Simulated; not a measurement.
# C₁₂H₁₀S₂: a spread of methods and bases

How do the results and run time of C₁₂H₁₀S₂ respond when the settings are drawn wide?

Method: the settings change from run to run; program: unnamed code, Gaussian basis.

## (1) The molecule

The structure was relaxed beforehand with PBE-D4/def2-SVP.

SMILES `Sc1ccc(Sc2ccccc2)cc1`, 24 atoms, charge 0, spin multiplicity 1.

Atoms are counted from 1 here; the program's logs count them from 0.

Bond lengths: S1–C2 1.774 Å, S1–H15 1.362 Å, C2–C3 1.413 Å, C2–C14 1.411 Å, C3–C4 1.398 Å, C3–H16 1.101 Å, C4–C5 1.410 Å, C4–H17 1.100 Å, C5–S6 1.782 Å, C5–C13 1.409 Å, S6–C7 1.784 Å, C7–C8 1.411 Å, C7–C12 1.410 Å, C8–C9 1.402 Å, C8–H18 1.101 Å, C9–C10 1.404 Å, C9–H19 1.101 Å, C10–C11 1.405 Å and more. Angles: C2–S1–H15 96.4°, S1–C2–C3 123.2°, S1–C2–C14 117.9°, C3–C2–C14 118.9°, C2–C3–C4 120.5°, C2–C3–H16 120.1°, C4–C3–H16 119.3°, C3–C4–C5 120.5°, C3–C4–H17 119.7°, C5–C4–H17 119.8°, C4–C5–S6 122.2°, C4–C5–C13 119.0°, S6–C5–C13 118.7°, C5–S6–C7 103.3°, S6–C7–C8 117.3°, S6–C7–C12 123.0°, C8–C7–C12 119.7°, C7–C8–C9 120.0° and more.

## (2) BLYP/def2-mTZVP

Set apart from the defaults: atoms shaken by 0.15 Å, D4 dispersion.

Input file in.yaml:

```yaml
crystal:
  periodic: [false, false, false]
  atoms:
    - {symbol: S, position_ang: [5.113886, 1.385429, 0.609486]}
    - {symbol: C, position_ang: [3.447229, 0.789053, -0.193283]}
    - {symbol: C, position_ang: [2.469598, 1.192388, -0.597451]}
    - {symbol: C, position_ang: [1.447564, 0.132533, -0.814477]}
    - {symbol: C, position_ang: [1.063149, -0.692571, -0.457847]}
    - {symbol: S, position_ang: [-0.215146, -1.623199, -0.787772]}
    - {symbol: C, position_ang: [-1.708735, -0.722818, 0.013298]}
    - {symbol: C, position_ang: [-3.021452, -0.825329, -1.223036]}
    - {symbol: C, position_ang: [-3.981029, -0.386882, -0.580245]}
    - {symbol: C, position_ang: [-3.751608, 0.617303, 0.432240]}
    - {symbol: C, position_ang: [-2.572493, 0.838750, 1.227921]}
    - {symbol: C, position_ang: [-1.388748, 0.048629, 0.706291]}
    - {symbol: C, position_ang: [2.256666, -1.565659, 0.173759]}
    - {symbol: C, position_ang: [3.440782, -0.944116, 0.589783]}
    - {symbol: H, position_ang: [4.491423, 2.425841, 0.328095]}
    - {symbol: H, position_ang: [2.420554, 2.049595, -0.639065]}
    - {symbol: H, position_ang: [0.538362, 0.784489, -1.357127]}
    - {symbol: H, position_ang: [-3.209115, -1.639383, -2.127279]}
    - {symbol: H, position_ang: [-4.738028, -0.039307, -1.017880]}
    - {symbol: H, position_ang: [-4.717168, 1.530155, 0.807236]}
    - {symbol: H, position_ang: [-2.648781, 1.322422, 2.088506]}
    - {symbol: H, position_ang: [-0.710875, 0.109351, 1.226790]}
    - {symbol: H, position_ang: [2.246430, -2.562594, 0.497318]}
    - {symbol: H, position_ang: [4.164886, -1.279394, 0.831428]}
basis:
  gaussian: {orbitals: def2-mTZVP}
hamiltonian: {xc: {name: BLYP}, dispersion: d4}
scf: {omitted_lower_state_checks: [starts]}
```

On the command line:

```
> dft run in.yaml --threads 4 --pin off --events-out ev --progress --plain --max-ram 9574MiB
```

Standard output:

```text
Functional definition: BLYP
  name "BLYP"
  cite "Becke, Phys. Rev. A 38, 3098 (1988) doi:10.1103/PhysRevA.38.3098"
  cite "Lee, Yang & Parr, Phys. Rev. B 37, 785 (1988) doi:10.1103/PhysRevB.37.785"
  parameter beta = 0.0042
  parameter a = 0.04918
  parameter b = 0.132
  parameter c = 0.2533
  parameter d = 0.349
  exchange = b88_x(beta = beta)
  correlation = lyp_c(a = a, b = b, c = c, d = d)
these checks for a lower state are left out or cut short: starts
3100 factors; their error is unknown
mean field evaluation 1: about -34184.0756 eV, gradient 1.6e2 eV
mean field evaluation 2: about -33733.3932 eV, gradient 4.1e2 eV
mean field evaluation 4: about -34174.2395 eV, gradient 1.4e2 eV
mean field evaluation 8: about -34245.6559 eV, gradient 3.1e0 eV
mean field evaluation 16: about -34245.5655 eV, gradient 7.8e-2 eV
mean field -34245.56547883 eV, -1258.5013188689 hartree, gradient 2.6e-5 eV, S^2 0.000000; 0 other end points of the search recorded, 0 dependent functions left out
reference -34245.56605672 eV, -1258.5013401061 hartree; 57, 57 occupied and 245, 245 virtual orbitals, 3100 factors
Total energy: -34247.57110747 eV, -1258.5750243621 hartree
Checks for a lower state left out: starts
```

Wall time 7.5 s (4 threads of Arm Neoverse V1, shared host).

## (3) CAM-B3LYP/def2-mTZVPP

Set apart from the defaults: D3(BJ) dispersion, the search for lower states set to off.

Input file in.yaml:

```yaml
crystal:
  periodic: [false, false, false]
  atoms:
    - {symbol: S, position_ang: [5.054235, 1.246010, 0.576013]}
    - {symbol: C, position_ang: [3.524394, 0.449532, 0.159577]}
    - {symbol: C, position_ang: [2.450374, 1.117563, -0.469325]}
    - {symbol: C, position_ang: [1.271445, 0.433069, -0.779060]}
    - {symbol: C, position_ang: [1.123664, -0.927224, -0.438311]}
    - {symbol: S, position_ang: [-0.327254, -1.863220, -0.878907]}
    - {symbol: C, position_ang: [-1.670106, -0.823022, -0.332260]}
    - {symbol: C, position_ang: [-2.881281, -0.900863, -1.051104]}
    - {symbol: C, position_ang: [-3.995566, -0.160238, -0.630976]}
    - {symbol: C, position_ang: [-3.908762, 0.678393, 0.491580]}
    - {symbol: C, position_ang: [-2.698982, 0.759747, 1.201743]}
    - {symbol: C, position_ang: [-1.585557, 0.006634, 0.804972]}
    - {symbol: C, position_ang: [2.189957, -1.591917, 0.198839]}
    - {symbol: C, position_ang: [3.382269, -0.916010, 0.484619]}
    - {symbol: H, position_ang: [4.718617, 2.476868, 0.100557]}
    - {symbol: H, position_ang: [2.541886, 2.181899, -0.736036]}
    - {symbol: H, position_ang: [0.450870, 0.962414, -1.285948]}
    - {symbol: H, position_ang: [-2.941485, -1.538815, -1.946506]}
    - {symbol: H, position_ang: [-4.936615, -0.229567, -1.198715]}
    - {symbol: H, position_ang: [-4.780339, 1.268922, 0.811748]}
    - {symbol: H, position_ang: [-2.621827, 1.409616, 2.087472]}
    - {symbol: H, position_ang: [-0.646143, 0.063552, 1.374720]}
    - {symbol: H, position_ang: [2.079250, -2.650974, 0.476461]}
    - {symbol: H, position_ang: [4.206926, -1.452396, 0.978828]}
basis:
  gaussian: {orbitals: def2-mTZVPP}
hamiltonian: {xc: {name: CAM-B3LYP}, dispersion: d3bj}
scf: {lower_state_search: off}
```

Launched as before.

Standard output (excerpt; [...] marks lines left out):

```text
Functional definition: CAM-B3LYP
  name "CAM-B3LYP"
  cite "Yanai, Tew & Handy, Chem. Phys. Lett. 393, 51 (2004) doi:10.1016/j.cplett.2004.06.011"
  cite "Iikura, Tsuneda, Yanai & Hirao, J. Chem. Phys. 115, 3540 (2001) doi:10.1063/1.1383587"
  cite "Becke, Phys. Rev. A 38, 3098 (1988) doi:10.1103/PhysRevA.38.3098"
  cite "Lee, Yang & Parr, Phys. Rev. B 37, 785 (1988) doi:10.1103/PhysRevB.37.785"
  cite "Vosko, Wilk & Nusair, Can. J. Phys. 58, 1200 (1980) doi:10.1139/p80-159"
[...]
  # Exact exchange under (alpha + beta erf(omega r))/r, Becke's under what is left of 1/r.
[...]
3290 factors; their error is unknown
808 factors; integrals over basis functions are off by at most 8.6e-6 eV
[...]
mean field -34274.69630926 eV, -1259.5718571417 hartree, gradient 6.6e-6 eV, S^2 0.000000; 0 other end points of the search recorded, 0 dependent functions left out
reference -34274.69650521 eV, -1259.5718643429 hartree; 57, 57 occupied and 275, 275 virtual orbitals, 3290 factors
Total energy: -34275.45195996 eV, -1259.5996267927 hartree
Checks for a lower state left out: stability, starts, cluster_reference, orbital_swaps, neighbouring_geometries, increment
```

Run time: 11 s. Hardware: 4 threads of Arm Neoverse V1, shared host; peak memory 1.9 GiB.

## (4) revPBE0/def2-SVP

This run has unrestricted orbitals, a grid of angular degree 23, D3(BJ) with three-body dispersion.

Changes to in.yaml since step 3:

```diff
@@ -28,4 +28,4 @@
 basis:
-  gaussian: {orbitals: def2-mTZVPP}
-hamiltonian: {xc: {name: CAM-B3LYP}, dispersion: d3bj}
-scf: {lower_state_search: off}
+  gaussian: {orbitals: def2-SVP, final_grid: {core_spheres: 8, valence_spheres: 7, degree: 23}}
+magnetization: {spin_polarized: true, initial_magnetization: 0}
+hamiltonian: {xc: {name: revPBE0}, dispersion: d3bjatm}
```

Launched as before.

Standard output (excerpt; [...] marks lines left out):

```text
Functional definition: revPBE0
  name "revPBE0"
  cite "Zhang & Yang, Phys. Rev. Lett. 80, 890 (1998) doi:10.1103/PhysRevLett.80.890"
  cite "Adamo & Barone, J. Chem. Phys. 110, 6158 (1999) doi:10.1063/1.478522"
  cite "Perdew, Burke & Ernzerhof, Phys. Rev. Lett. 77, 3865 (1996) doi:10.1103/PhysRevLett.77.3865"
[...]
2592 factors; integrals over basis functions are off by at most 1.2e-3 eV
[...]
mean field -34253.06602507 eV, -1258.7769588592 hartree, gradient 6.8e-5 eV, S^2 0.000000; 0 other end points of the search recorded, 0 dependent functions left out
reference -34253.06609170 eV, -1258.7769613078 hartree; 57, 57 occupied and 197, 197 virtual orbitals, 2592 factors
Total energy: -34254.97143353 eV, -1258.8469813287 hartree
```

It took 11 s on 4 threads of Arm Neoverse V1, shared host; peak memory 1.5 GiB.

⟨S²⟩ 0.000.

## (5) revPBE/aug-cc-pVDZ

Set apart from the defaults: D3(BJ) with three-body dispersion.

Changes to in.yaml since step 4:

```diff
@@ -28,4 +28,3 @@
 basis:
-  gaussian: {orbitals: def2-SVP, final_grid: {core_spheres: 8, valence_spheres: 7, degree: 23}}
-magnetization: {spin_polarized: true, initial_magnetization: 0}
-hamiltonian: {xc: {name: revPBE0}, dispersion: d3bjatm}
+  gaussian: {orbitals: aug-cc-pVDZ}
+hamiltonian: {xc: {name: revPBE}, dispersion: d3bjatm}
```

The command is unchanged.

Standard output:

```text
Functional definition: revPBE
  name "revPBE"
  cite "Zhang & Yang, Phys. Rev. Lett. 80, 890 (1998) doi:10.1103/PhysRevLett.80.890"
  cite "Perdew, Burke & Ernzerhof, Phys. Rev. Lett. 77, 3865 (1996) doi:10.1103/PhysRevLett.77.3865"
  parameter kappa = 1.245
  parameter beta = 0.06672455060314922
  exchange = pbe_x(kappa = kappa, mu = beta*pi^2/3)
  correlation = pbe_c(beta = beta)
4032 factors; their error is unknown
mean field evaluation 1: about -34221.6949 eV, gradient 1.3e2 eV
mean field evaluation 2: about -33318.3360 eV, gradient 4.8e2 eV
mean field evaluation 4: about -33995.3272 eV, gradient 2.2e2 eV
mean field evaluation 8: about -34272.1935 eV, gradient 8.5e-2 eV
mean field -34272.06100858 eV, -1259.4750116279 hartree, gradient 9.8e-6 eV, S^2 0.000000; 0 other end points of the search recorded, 0 dependent functions left out
reference -34272.06117959 eV, -1259.4750179126 hartree; 57, 57 occupied and 363, 363 virtual orbitals, 4032 factors
Total energy: -34274.25609923 eV, -1259.5556797216 hartree
```

It took 23 s on 4 threads of Arm Neoverse V1, shared host; peak memory 1.5 GiB.

## (6) The runs in one table

```csv
level,charge,multiplicity,geometry,functions,energy (eV),time
BLYP/def2-mTZVP,0,1,shaken,302,-34247.571,7.5 s
CAM-B3LYP/def2-mTZVPP,0,1,relaxed,332,-34275.452,11 s
revPBE0/def2-SVP,0,1,relaxed,254,-34254.971,11 s
revPBE/aug-cc-pVDZ,0,1,relaxed,420,-34274.256,23 s
```

## (7) Summary of results

| quantity | value |
| --- | --- |
| runs | 4 |
| quickest | BLYP/def2-mTZVP, 7.5 s |
| slowest | revPBE/aug-cc-pVDZ, 23 s |
| spread of total energies, same state and geometry | 20.5 eV |

revPBE/aug-cc-pVDZ took 3 times as long as BLYP/def2-mTZVP. The jobs differ in tasks and options as well as level. The totals spread over 20 eV; they can't be compared across methods or bases.
